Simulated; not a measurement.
**MoPt2: random packings**

This session takes MoPt2 and sets out to see where random packings of this composition relax to.

Computed with an electronic-structure code (DFT PBEsol, scalar-relativistic, plane waves, PAW, unless a step's input says otherwise).

2 further runs of the same task are left out: 2 set aside as unsound or not needed.

## 1. The system as given

The structure is orthorhombic, space group Immm (No. 71). The conventional cell has a = 2.745 Å, b = 3.933 Å, c = 8.263 Å, α = 90.00°, β = 90.00°, γ = 90.00°. Mo (site symmetry mmm) has 2 Mo at 2.74 Å and 10 Pt at 2.75 to 2.78 Å as nearest neighbours. Around Pt (site symmetry mm2) lie 7 Pt at 2.70 to 2.79 Å and 5 Mo at 2.75 to 2.78 Å.

As a file:

```xyz
3
Lattice="-1.3724 1.9665 4.1315 1.3724 -1.9665 4.1315 1.3724 1.9665 -4.1315" Properties=species:S:1:pos:R:3 pbc="T T T"
Mo    0.0000    0.0000    0.0000
Pt    0.0000    0.0000    5.4814
Pt    0.0000    0.0000    2.7816
```

It is the result of an earlier relaxation at this level (volume 14.87 Å³/atom; gap on the mesh: none (metal)).

Its energy, with the smearing taken to zero, is -29666.3083 eV for the 3-atom cell on a 18×18×18 mesh; differences below count from it.

## 2. Next cell: atoms packed at random at 1.08 times the crystal's volume

3 Mo, 6 Pt were thrown into a skewed cell at random, at 1.08 times a reference volume of the solid, and pushed apart as soft spheres.

The cell holds 3 Mo, 6 Pt: a = 5.043 Å, b = 5.272 Å, c = 5.465 Å, α = 93.15°, β = 86.60°, γ = 93.94°.

## 3. Relaxing on a coarse mesh

Cell and atoms move without symmetry, on a coarse mesh with loose thresholds.

input.yaml

```yaml
crystal:
  lattice:
    - [5.037962, -0.175117, 0.153226]
    - [-0.175117, 5.266861, -0.145232]
    - [0.153226, -0.145232, 5.460623]
  atoms:
    - { symbol: Mo, position: [0.5161331578, 0.0058354496, 0.5662160769] }
    - { symbol: Mo, position: [0.1759152141, 0.644322936, 0.2450898961] }
    - { symbol: Mo, position: [0.4536735921, 0.5275867848, 0.7744967697] }
    - { symbol: Pt, position: [0.6499418469, 0.4308807168, 0.2884589942] }
    - { symbol: Pt, position: [0.0354789566, 0.1704486342, 0.4323392579] }
    - { symbol: Pt, position: [0.9821895512, 0.7741189309, 0.7084369267] }
    - { symbol: Pt, position: [0.9190792569, 0.3103668826, 0.8827213711] }
    - { symbol: Pt, position: [0.7413659235, 0.8888369858, 0.1100795773] }
    - { symbol: Pt, position: [0.3192758543, 0.1042060234, 0.0401247634] }
  symmetry: { detect: false }
basis:
  ecutwfc: 420
kpoints:
  mp_grid: { grid: [3, 3, 3], shift: [0.0, 0.0, 0.0] }
hamiltonian:
  xc: pbesol
scf:
  occupations: { method: gaussian, width: 0.1 }
  lower_state_search: "off"
output:
  forces: true
  stress: true
  eigenvalues: true
relax:
  adjacent_minimum: "off"
  f_tol: 0.04
  max_steps: 70
  cell: { stress_tol: 0.3 }
```

Launch:

```
dft run input.yaml --threads 2 --pin off --max-ram 5120MiB --backend cpu --events-out ev --progress --plain --runs-dir out
```

The log of the run, cut to the lines that bear on the results:

```text
Warning: RAYON_NUM_THREADS=2 ignored (pool sized by the plan → 2); use --threads N
[...]
Pseudopotentials: kind: paw
Pseudopotential: Mo, paw, valence charge 14, recommended cutoff 420 eV (normal), Mo.paw
Pseudopotential: Pt, paw, valence charge 18, recommended cutoff 420 eV (normal), Pt.paw
Functional definition: PBEsol
[...]
Crystal: 9 atoms, lattice volume = 144.504 Å³
Basis set: ecut = 420 eV, 2813 PW (Γ), exchange–correlation on 72×72×80 points (8 copies of the dense FFT grid, shifted against one another)
Bands: 90, of which v1, the nominal top of the filled ones, is band 75 counted from 1 (74 counted from 0)
Symmetry: 1 space group operations
k-points: 14 of 27 (time reversal used)
[...]
relax step   6: F+E_penalty+E_count = -88997.46985636 eV  Δ(F+E_penalty+E_count) = -2.260e-1 eV  max|allowed force component| = 1.681e-1 eV/Å  Δτ_max = 0.0443 Å  P = -0.758 GPa  Ω = 134.994 Å³  energy of the carried Pulay correction = +3.063e-3 eV  (6 SCF iters, dr2 threshold 9.00e-7 eV, accepted)
[...]
relax step   7: F+E_penalty+E_count = -88997.47739150 eV  Δ(F+E_penalty+E_count) = -7.535e-3 eV  max|allowed force component| = 1.154e-1 eV/Å  Δτ_max = 0.0329 Å  P = +0.149 GPa  Ω = 134.588 Å³  energy of the carried Pulay correction = +3.198e-3 eV  (6 SCF iters, dr2 threshold 9.00e-7 eV, accepted)
[...]
SCF iter   4: F=-88997.479321 eV  HF=-88997.479321 eV  |F-HF|=3.45e-7  |Δ(HF+E_count)|=   2.34e-6  Δρ=2.21e-5  dr2=5.49e-7  ethr=9.21e-9  ⟨swp⟩=2.0  Hψ=1803  notcnv=0
[...]
```

## 4. More of the same log: atoms packed at random at 1.08 times the crystal's volume

The log, continued:

```text
SCF iter   5: F=-88997.479321 eV  HF=-88997.479321 eV  |F-HF|=4.32e-8  |Δ(HF+E_count)|=   1.09e-7  Δρ=4.14e-6  dr2=5.59e-8  ethr=3.66e-10  ⟨swp⟩=2.0  Hψ=1794  notcnv=0
SCF iter   6: F=-88997.479321 eV  HF=-88997.479321 eV  |F-HF|=3.84e-9  |Δ(HF+E_count)|=   8.37e-9  Δρ=1.16e-6  dr2=4.61e-9  ethr=3.73e-11  ⟨swp⟩=1.0  Hψ=3127  notcnv=0
SCF 8 converged in 6 iterations: F = -88997.479321 eV  dr2 = 4.61e-9
relax step   8: F+E_penalty+E_count = -88997.47932092 eV  Δ(F+E_penalty+E_count) = -1.929e-3 eV  max|allowed force component| = 1.832e-2 eV/Å  Δτ_max = 0.0135 Å  P = -0.020 GPa  Ω = 134.657 Å³  energy of the carried Pulay correction = +3.175e-3 eV  (6 SCF iters, dr2 threshold 8.32e-7 eV, accepted)
Basis set: ecut = 420 eV, 2619 PW (Γ), exchange–correlation on 72×64×90 points (8 copies of the dense FFT grid, shifted against one another)
Initial wavefunctions: pseudopotential atomic-orbital guess (no wavefunctions were taken with the density)
iter 1 solved again at ethr=1.74e-7 eV; its pass at ethr=3.10e-3 eV (dr2=2.61e-4 eV) is discarded
SCF iter   1: F=—  HF=-88997.510240 eV  |F-HF|=—  |Δ(HF+E_count)|=         —  Δρ=9.32e-4  dr2=1.44e-4  ethr=1.74e-7  ⟨swp⟩=3.0  Hψ=6879  notcnv=0
preconditioner: auto → Kerker (q_TF=auto, 2.778 Å⁻¹)  [metal: Δε(μ)=0.013 eV  Ē_g=6.365 eV  σ=0.100 eV  W_gap=0.07  n_scr=42 (ndim 8)  ℏωp=28.3 eV  f_vac=0.000  D(μ)=8.99/eV (n_scr^D=96)]
SCF iter   2: F=—  HF=-88997.510416 eV  |F-HF|=—  |Δ(HF+E_count)|=   1.77e-4  Δρ=4.88e-4  dr2=3.69e-5  ethr=9.60e-8  ⟨swp⟩=1.0  Hψ=1260  notcnv=0
SCF iter   3: F=—  HF=-88997.510489 eV  |F-HF|=—  |Δ(HF+E_count)|=   7.28e-5  Δρ=3.68e-5  dr2=5.98e-7  ethr=2.46e-8  ⟨swp⟩=2.9  Hψ=2250  notcnv=0
SCF iter   4: F=—  HF=-88997.510493 eV  |F-HF|=—  |Δ(HF+E_count)|=   3.72e-6  Δρ=3.23e-6  dr2=7.87e-9  ethr=3.98e-10  ⟨swp⟩=2.5  Hψ=1741  notcnv=0
iter 5 did not close the SCF: its close was put off for the readings that it lacked (scf_convergence_deferred on its scf_iter line)
SCF iter   5: F=-88997.510493 eV  HF=-88997.510493 eV  |F-HF|=1.89e-10  |Δ(HF+E_count)|=  1.89e-10  Δρ=6.27e-7  dr2=4.33e-10  ethr=5.24e-12  ⟨swp⟩=2.4  Hψ=2104  notcnv=0
SCF iter   6: F=-88997.510493 eV  HF=-88997.510493 eV  |F-HF|=0.00e0  |Δ(HF+E_count)|=  4.37e-11  Δρ=1.12e-7  dr2=2.16e-11  ethr=1.00e-12  ⟨swp⟩=2.0  Hψ=3342  notcnv=0
SCF 9 converged in 6 iterations: F = -88997.510493 eV  dr2 = 2.16e-11
relax step   9: F+E_penalty+E_count = -88997.51049300 eV  Δ(F+E_penalty+E_count) = -3.117e-2 eV  max|allowed force component| = 1.831e-2 eV/Å  Δτ_max = 0.0000 Å  P = +0.491 GPa  Ω = 134.657 Å³  stress off target by 1.40e0 GPa  SCF on the basis re-selected at this cell (its energy is not comparable with the rows above)  (6 SCF iters)
basis re-selected at this cell: Δ(F+E_penalty+E_count) = -3.117e-2 eV, ΔP = +0.511 GPa vs the last step (what re-selecting the basis moved, of the pressure what is left beyond the Pulay correction that the steps carried, after the strain that the cell walked since its last selection, with what the two solves' SCF thresholds leave and, on support functions, any second-order correction that the steps lacked; it is no measure of the basis error at this ecutwfc). The dense FFT grid was sized anew with the basis: this SCF ran on 36×32×45 points, the steps before it on 36×36×40, so part of this shift can come from that change (see relax.cell in the input reference). This SCF's stress stands 1.40e0 GPa from its target on what of the cell is left free (relax.cell.stress_tol is 3.00e-1 GPa) and its largest allowed force component is 1.83e-2 eV/Å (relax.f_tol is 4.00e-2 eV/Å): not within both, so this SCF does not close the relaxation
Crystal: 9 atoms, lattice volume = 134.867 Å³
Basis set: ecut = 420 eV, 2617 PW (Γ), exchange–correlation on 72×64×90 points (8 copies of the dense FFT grid, shifted against one another)
iter 1 solved again at ethr=1.08e-6 eV; its pass at ethr=3.10e-3 eV (dr2=1.62e-3 eV) is discarded
SCF iter   1: F=—  HF=-88997.513904 eV  |F-HF|=—  |Δ(HF+E_count)|=         —  Δρ=1.15e-3  dr2=1.62e-3  ethr=1.08e-6  ⟨swp⟩=2.2  Hψ=5649  notcnv=0
preconditioner: auto → Kerker (q_TF=auto, 2.777 Å⁻¹)  [metal: Δε(μ)=0.043 eV  Ē_g=6.350 eV  σ=0.100 eV  W_gap=0.23  n_scr=44 (ndim 8)  ℏωp=28.2 eV  f_vac=0.000  D(μ)=9.07/eV (n_scr^D=96)]
SCF iter   2: F=—  HF=-88997.513750 eV  |F-HF|=—  |Δ(HF+E_count)|=   1.54e-4  Δρ=6.14e-4  dr2=4.78e-4  ethr=1.08e-6  ⟨swp⟩=1.0  Hψ=1260  notcnv=0
SCF iter   3: F=—  HF=-88997.513671 eV  |F-HF|=—  |Δ(HF+E_count)|=   7.95e-5  Δρ=6.72e-5  dr2=6.14e-6  ethr=3.19e-7  ⟨swp⟩=1.0  Hψ=1260  notcnv=0
iter 4 did not close the SCF: its close was put off for the readings that it lacked (scf_convergence_deferred on its scf_iter line)
SCF iter   4: F=-88997.513670 eV  HF=-88997.513670 eV  |F-HF|=1.54e-7  |Δ(HF+E_count)|=   4.32e-7  Δρ=1.28e-5  dr2=2.44e-7  ethr=4.10e-9  ⟨swp⟩=2.1  Hψ=1732  notcnv=0
iter 5 did not close the SCF: its close was put off for the readings that it lacked (scf_convergence_deferred on its scf_iter line)
SCF iter   5: F=-88997.513670 eV  HF=-88997.513670 eV  |F-HF|=1.12e-8  |Δ(HF+E_count)|=   3.36e-8  Δρ=2.42e-6  dr2=1.49e-8  ethr=1.63e-10  ⟨swp⟩=2.6  Hψ=2099  notcnv=0
SCF iter   6: F=-88997.513670 eV  HF=-88997.513670 eV  |F-HF|=5.53e-10  |Δ(HF+E_count)|=   2.69e-9  Δρ=6.41e-7  dr2=8.42e-10  ethr=9.91e-12  ⟨swp⟩=1.0  Hψ=3055  notcnv=0
SCF 10 converged in 6 iterations: F = -88997.513670 eV  dr2 = 8.42e-10
relax step  10: F+E_penalty+E_count = -88997.51367005 eV  Δ(F+E_penalty+E_count) = -3.177e-3 eV  max|allowed force component| = 3.648e-2 eV/Å  Δτ_max = 0.0043 Å  P = +0.041 GPa  Ω = 134.867 Å³  energy of the carried Pulay correction = -7.242e-5 eV  (6 SCF iters, dr2 threshold 9.00e-7 eV, accepted)
iter 1 solved again at ethr=8.98e-8 eV; its pass at ethr=3.10e-3 eV (dr2=1.35e-4 eV) is discarded
SCF iter   1: F=—  HF=-88997.513709 eV  |F-HF|=—  |Δ(HF+E_count)|=         —  Δρ=3.43e-5  dr2=4.93e-8  ethr=8.98e-8  ⟨swp⟩=3.0  Hψ=6877  notcnv=0
preconditioner: auto → Kerker (q_TF=auto, 2.777 Å⁻¹)  [metal: Δε(μ)=0.043 eV  Ē_g=6.349 eV  σ=0.100 eV  W_gap=0.23  n_scr=44 (ndim 8)  ℏωp=28.2 eV  f_vac=0.000  D(μ)=9.06/eV (n_scr^D=96)]
SCF iter   2: F=—  HF=-88997.513725 eV  |F-HF|=—  |Δ(HF+E_count)|=   1.55e-5  Δρ=1.74e-5  dr2=1.22e-8  ethr=3.28e-11  ⟨swp⟩=2.9  Hψ=2451  notcnv=0
iter 3 did not close the SCF: its close was put off for the readings that it lacked (scf_convergence_deferred on its scf_iter line)
SCF iter   3: F=-88997.513725 eV  HF=-88997.513725 eV  |F-HF|=2.33e-10  |Δ(HF+E_count)|=   1.72e-7  Δρ=9.82e-7  dr2=2.90e-10  ethr=8.12e-12  ⟨swp⟩=2.0  Hψ=2313  notcnv=0
iter 4 did not close the SCF: its close was put off for the readings that it lacked (scf_convergence_deferred on its scf_iter line)
SCF iter   4: F=-88997.513725 eV  HF=-88997.513725 eV  |F-HF|=7.28e-11  |Δ(HF+E_count)|=  3.93e-10  Δρ=2.01e-7  dr2=5.06e-11  ethr=1.00e-12  ⟨swp⟩=1.0  Hψ=1260  notcnv=0
iter 5 did not close the SCF: its close was put off for the readings that it lacked (scf_convergence_deferred on its scf_iter line)
SCF iter   5: F=-88997.513725 eV  HF=-88997.513725 eV  |F-HF|=1.46e-11  |Δ(HF+E_count)|=  1.46e-11  Δρ=3.89e-8  dr2=3.85e-12  ethr=1.00e-12  ⟨swp⟩=1.0  Hψ=1260  notcnv=0
iter 6 did not close the SCF: its close was put off for the readings that it lacked (scf_convergence_deferred on its scf_iter line)
SCF iter   6: F=-88997.513725 eV  HF=-88997.513725 eV  |F-HF|=0.00e0  |Δ(HF+E_count)|=  2.91e-11  Δρ=8.99e-9  dr2=2.66e-13  ethr=1.00e-12  ⟨swp⟩=1.0  Hψ=1260  notcnv=0
SCF iter   7: F=-88997.513725 eV  HF=-88997.513725 eV  |F-HF|=1.46e-11  |Δ(HF+E_count)|=  1.46e-11  Δρ=2.11e-9  dr2=7.70e-15  ethr=1.00e-12  ⟨swp⟩=1.0  Hψ=2576  notcnv=0
SCF 11 converged in 7 iterations: F = -88997.513725 eV  dr2 = 7.70e-15
relax step  11: F+E_penalty+E_count = -88997.51372498 eV  Δ(F+E_penalty+E_count) = -5.493e-5 eV  max|allowed force component| = 3.649e-2 eV/Å  Δτ_max = 0.0000 Å  P = +0.041 GPa  Ω = 134.867 Å³  stress off target by 2.46e-1 GPa  SCF on the basis re-selected at this cell (its energy is not comparable with the rows above)  (7 SCF iters)
basis re-selected at this cell: Δ(F+E_penalty+E_count) = -5.493e-5 eV, ΔP = +0.000 GPa vs the last step (what re-selecting the basis moved, of the pressure what is left beyond the Pulay correction that the steps carried, after the strain that the cell walked since its last selection, with what the two solves' SCF thresholds leave and, on support functions, any second-order correction that the steps lacked; it is no measure of the basis error at this ecutwfc). This SCF's stress stands 2.46e-1 GPa from its target on what of the cell is left free (relax.cell.stress_tol is 3.00e-1 GPa) and its largest allowed force component is 3.65e-2 eV/Å (relax.f_tol is 4.00e-2 eV/Å): within both
SCF converged after 7 iterations
Free energy (F): -88997.513725 eV
Harris-Foulkes:  -88997.513725 eV  (|F-HF|=1.46e-11)
Internal energy: -88997.468423 eV  (E = F + TS)
E sigma→0 (E₀):  -88997.491074 eV
Entropy (-TS):   -0.045302 eV (-5.034 meV/atom)
Fermi energy:    23.142995 eV
--- Per-component energies (eV) ---
  E_band       = -925.562986
  E_kinetic    = 5155.490587
  E_local      = -11261.234037  (includes V_loc(G=0)·N_el)
  E_nonlocal   = 1644.263262
  E_hartree    = 4112.026470
  E_xc         = -2114.477152
  E_vxc        = -2506.765252  (∫ρ·V_xc dr)
  E_paw        = -65328.111806  (= ΣΔE_a)
  E_vpaw       = -2181.371701  (= ΣTr[D̂ρ^β])
  E_aug_tail   = 0.001219  (compensation charges beyond the density's cutoff)
  E_ewald      = -21207.776751
  E_core_change = 2.349785  (= ΣΔE_core)
  E_smearing   = -0.045302  (= −TS)
  E_closure    = 0.000000  (closes the sum)
  Σ components = -88997.513725   (vs F -88997.513725, Δ=0.00e0)
--- Forces (eV/Å), atoms counted from 1 ---
  atom   1  Mo    -0.00125090     0.03648527    -0.00608242
  atom   2  Mo     0.01169495    -0.02068241    -0.01173192
  atom   3  Mo    -0.00350448    -0.01804322     0.02576965
  atom   4  Pt     0.00831240    -0.00446016     0.00698148
  atom   5  Pt    -0.00229967    -0.00876983    -0.02105186
  atom   6  Pt    -0.00428566    -0.00012040    -0.00451105
  atom   7  Pt     0.01089488     0.00931183     0.00383664
  atom   8  Pt    -0.00384221    -0.00181629     0.00141428
  atom   9  Pt    -0.01571937     0.00809514     0.00537518
  max |Σ_I F_I| component: 5.74e-8 eV/Å
--- Stress (GPa, compression-positive) ---
       -0.056913      -0.010928       0.124594
       -0.010928       0.032492      -0.097209
        0.124594      -0.097209       0.146468
  P = ⅓ Tr σ = 0.0407 GPa (0.407 kbar)
--- Band table (eV; the first three rows and the last of 14) ---
  k-point 0: bands = ["-75.9058", "-75.8625", "-75.7954", "-75.7504", "-75.6724", "-75.6471", "-38.0048", "-37.9244", "-37.8224", "-30.1755", "-30.1363", "-30.1278", "-30.1159", "-30.0935", "-30.0636", "-30.0260", "-29.9954", "-29.9600", "-29.9535", "-29.8877", "-29.8704", "-29.8617", "-29.8460", "-29.8311", "-29.7774", "-29.7430", "-29.7043", "-12.3161", "-12.2504", "-12.2188", "-12.1698", "-12.1163", "-12.0162", "-11.9378", "-11.7142", "-11.6152", "13.3063", "16.7241", "16.8280", "16.9436", "16.9573", "17.0561", "17.3944", "17.5208", "17.5623", "17.6498", "18.0584", "18.2056", "18.2539", "18.3419", "18.3982", "18.6022", "18.9039", "18.9986", "19.1016", "19.1886", "19.3436", "19.4155", "19.5984", "19.6975", "19.9723", "20.1751", "20.4753", "20.6156", "20.7231", "20.7766", "20.8242", "21.0160", "21.1272", "21.5004", "22.1070", "22.3748", "22.6074", "22.9428", "23.1951", "23.2578", "23.5200", "23.5411", "24.0862", "24.3173", "24.8989", "25.1648", "25.2829", "26.1547", "26.9690", "27.1750", "27.4361", "28.0143", "28.2986", "29.2410"]
  k-point 1: bands = ["-75.9057", "-75.8625", "-75.7955", "-75.7504", "-75.6723", "-75.6471", "-37.9993", "-37.9342", "-37.8182", "-30.1973", "-30.1506", "-30.1251", "-30.1057", "-30.0833", "-30.0442", "-30.0207", "-29.9992", "-29.9646", "-29.9418", "-29.8882", "-29.8760", "-29.8654", "-29.8445", "-29.8250", "-29.7851", "-29.7475", "-29.7050", "-12.3201", "-12.2582", "-12.2012", "-12.1636", "-12.1115", "-12.0529", "-11.8942", "-11.7385", "-11.6159", "13.9290", "15.4358", "16.2781", "16.9184", "17.1449", "17.4522", "17.5642", "17.6642", "17.8230", "17.8980", "17.9890", "18.1022", "18.1946", "18.2937", "18.3840", "18.5558", "18.6629", "18.8313", "18.8827", "19.1833", "19.2672", "19.5339", "19.6271", "19.8112", "20.0193", "20.2109", "20.3539", "20.5966", "20.6543", "20.7858", "20.9382", "21.2595", "21.3581", "21.8418", "22.1434", "22.3694", "22.5673", "22.7623", "23.0248", "23.2313", "23.4750", "23.7812", "23.9745", "24.5649", "24.8445", "25.0236", "25.4483", "25.6343", "27.1151", "27.8257", "28.2142", "28.3647", "28.8143", "29.8235"]
  k-point 2: bands = ["-75.9056", "-75.8619", "-75.7960", "-75.7503", "-75.6725", "-75.6473", "-38.0013", "-37.9106", "-37.8410", "-30.1998", "-30.1370", "-30.1225", "-30.1058", "-30.0939", "-30.0442", "-30.0193", "-29.9951", "-29.9527", "-29.9261", "-29.8973", "-29.8811", "-29.8603", "-29.8512", "-29.8307", "-29.7832", "-29.7585", "-29.7088", "-12.3296", "-12.2414", "-12.1931", "-12.1674", "-12.1125", "-12.0456", "-11.8855", "-11.7260", "-11.6566", "14.3526", "16.0310", "16.4406", "16.6527", "16.8469", "17.0234", "17.3182", "17.3933", "17.4389", "17.7369", "17.7860", "17.9000", "18.0661", "18.2928", "18.4367", "18.5427", "18.7691", "19.0113", "19.1270", "19.3695", "19.5076", "19.6512", "19.7389", "19.8980", "20.0116", "20.2452", "20.5392", "20.6231", "20.7917", "20.8532", "20.9570", "21.2949", "21.5071", "21.7636", "22.0399", "22.3244", "22.6337", "22.8328", "23.0636", "23.1801", "23.4918", "23.7542", "24.1951", "24.6087", "24.6599", "24.9640", "25.1701", "25.5197", "25.8409", "27.0586", "27.4493", "28.2824", "28.7418", "29.6329"]
  k-point 13: bands = ["-75.9054", "-75.8619", "-75.7961", "-75.7501", "-75.6720", "-75.6480", "-37.9986", "-37.9177", "-37.8379", "-30.1946", "-30.1468", "-30.1231", "-30.1028", "-30.0913", "-30.0334", "-30.0164", "-29.9923", "-29.9654", "-29.9268", "-29.9084", "-29.8756", "-29.8674", "-29.8302", "-29.8132", "-29.7882", "-29.7538", "-29.7347", "-12.3170", "-12.2612", "-12.1823", "-12.1559", "-12.1114", "-12.0813", "-11.8421", "-11.7752", "-11.6359", "15.6321", "15.8596", "16.3737", "16.4958", "16.6623", "16.7807", "16.9765", "17.1070", "17.1842", "17.2591", "17.5261", "17.7172", "17.9563", "18.2198", "18.3897", "18.7855", "18.9343", "19.1559", "19.2683", "19.4059", "19.6828", "19.8312", "19.9574", "19.9928", "20.1371", "20.2317", "20.3856", "20.5257", "20.8866", "21.0783", "21.3009", "21.3589", "21.6301", "21.7888", "22.1054", "22.3285", "22.3848", "22.8992", "23.1455", "23.1933", "23.5789", "23.9775", "24.1546", "24.4716", "24.6851", "24.7207", "25.3477", "25.5066", "25.9320", "26.1198", "26.3692", "28.0604", "28.6864", "29.1801"]
--- Relaxed structure (9 steps of the walk, 9 accepted, 2 SCFs on fresh bases) ---
  F+E_penalty+E_count = -88997.51372498 eV   max|allowed force component| = 3.649e-2 eV/Å   (the final SCF, on the basis selected at the relaxed cell)
  cell:  # Å, volume = 134.8666 Å³
    - [4.793605999891521, -0.3987758504391288, 0.30012807040514916]
    - [-0.4075646617893929, 4.708895572391315, -0.6880303057934096]
    - [0.27268846352892717, -0.677003393782918, 6.127924836803977]
  atoms:
    - { symbol: Mo, position: [0.5325673407942754, -0.020128705718958195, 0.5588888479712244] }
    - { symbol: Mo, position: [0.19513238165373462, 0.6586049241767523, 0.23988310196058676] }
    - { symbol: Mo, position: [0.42386274474296215, 0.5351148806094538, 0.7780861522894513] }
    - { symbol: Pt, position: [0.641649976374141, 0.4346570778595369, 0.3410696939232351] }
    - { symbol: Pt, position: [0.08906175938665516, 0.2029798947252758, 0.4514708196444091] }
    - { symbol: Pt, position: [0.9812005892875137, 0.7584289318465893, 0.668134996923673] }
    - { symbol: Pt, position: [0.8690238265481972, 0.32616109612520827, 0.8913314174240954] }
    - { symbol: Pt, position: [0.7504602517561025, 0.8668969517064601, 0.11595514334363982] }
    - { symbol: Pt, position: [0.31009448285641766, 0.09388829276968216, 0.0031434598196840597] }
```

Run time: 56 s. Hardware: 2 threads of Intel Xeon 6975P-C (Granite Rapids), shared host; peak memory 0.64 GiB.

The steps of the relaxation:

| step | energy from step 1 (eV/cell) | largest force component (eV/Å) | pressure (GPa) | volume (Å³) |
| --- | --- | --- | --- | --- |
| 1 | 0.0000 | 1.1655 | -6.62 | 144.50 |
| 2 | -1.1260 | 1.0880 | 2.56 | 137.52 |
| 3 | -2.0783 | 1.0279 | 4.07 | 135.28 |
| 4 | -2.8164 | 0.6033 | 3.78 | 134.39 |
| 5 | -3.4194 | 0.3544 | 2.94 | 133.93 |
| 6 | -3.6454 | 0.1681 | -0.76 | 134.99 |
| 7 | -3.6529 | 0.1154 | 0.15 | 134.59 |
| 8 | -3.6548 | 0.0183 | -0.02 | 134.66 |
| 9 | -3.6860 | 0.0183 | 0.49 | 134.66 |
| 10 | -3.6892 | 0.0365 | 0.04 | 134.87 |
| 11 | -3.6892 | 0.0365 | 0.04 | 134.87 |

Step 1 is the start. Steps 9, 11 repeat the geometry before on a plane-wave basis chosen anew for that cell, so the energy can jump there without any move; the table keeps such jumps.

| input's cell | before | after | change |
| --- | --- | --- | --- |
| a (Å) | 5.043 | 4.820 | -4.4 % |
| b (Å) | 5.272 | 4.776 | -9.4 % |
| c (Å) | 5.465 | 6.171 | +12.9 % |
| α (°) | 93.15 | 104.77 | +11.62° |
| β (°) | 86.60 | 83.40 | -3.20° |
| γ (°) | 93.94 | 100.10 | +6.16° |
| volume (Å³/atom) | 16.06 | 14.99 | -6.7 % |

Largest move: Pt4, 0.32 Å, apart from the change of the cell.

(Continued in part 2 of 4.)
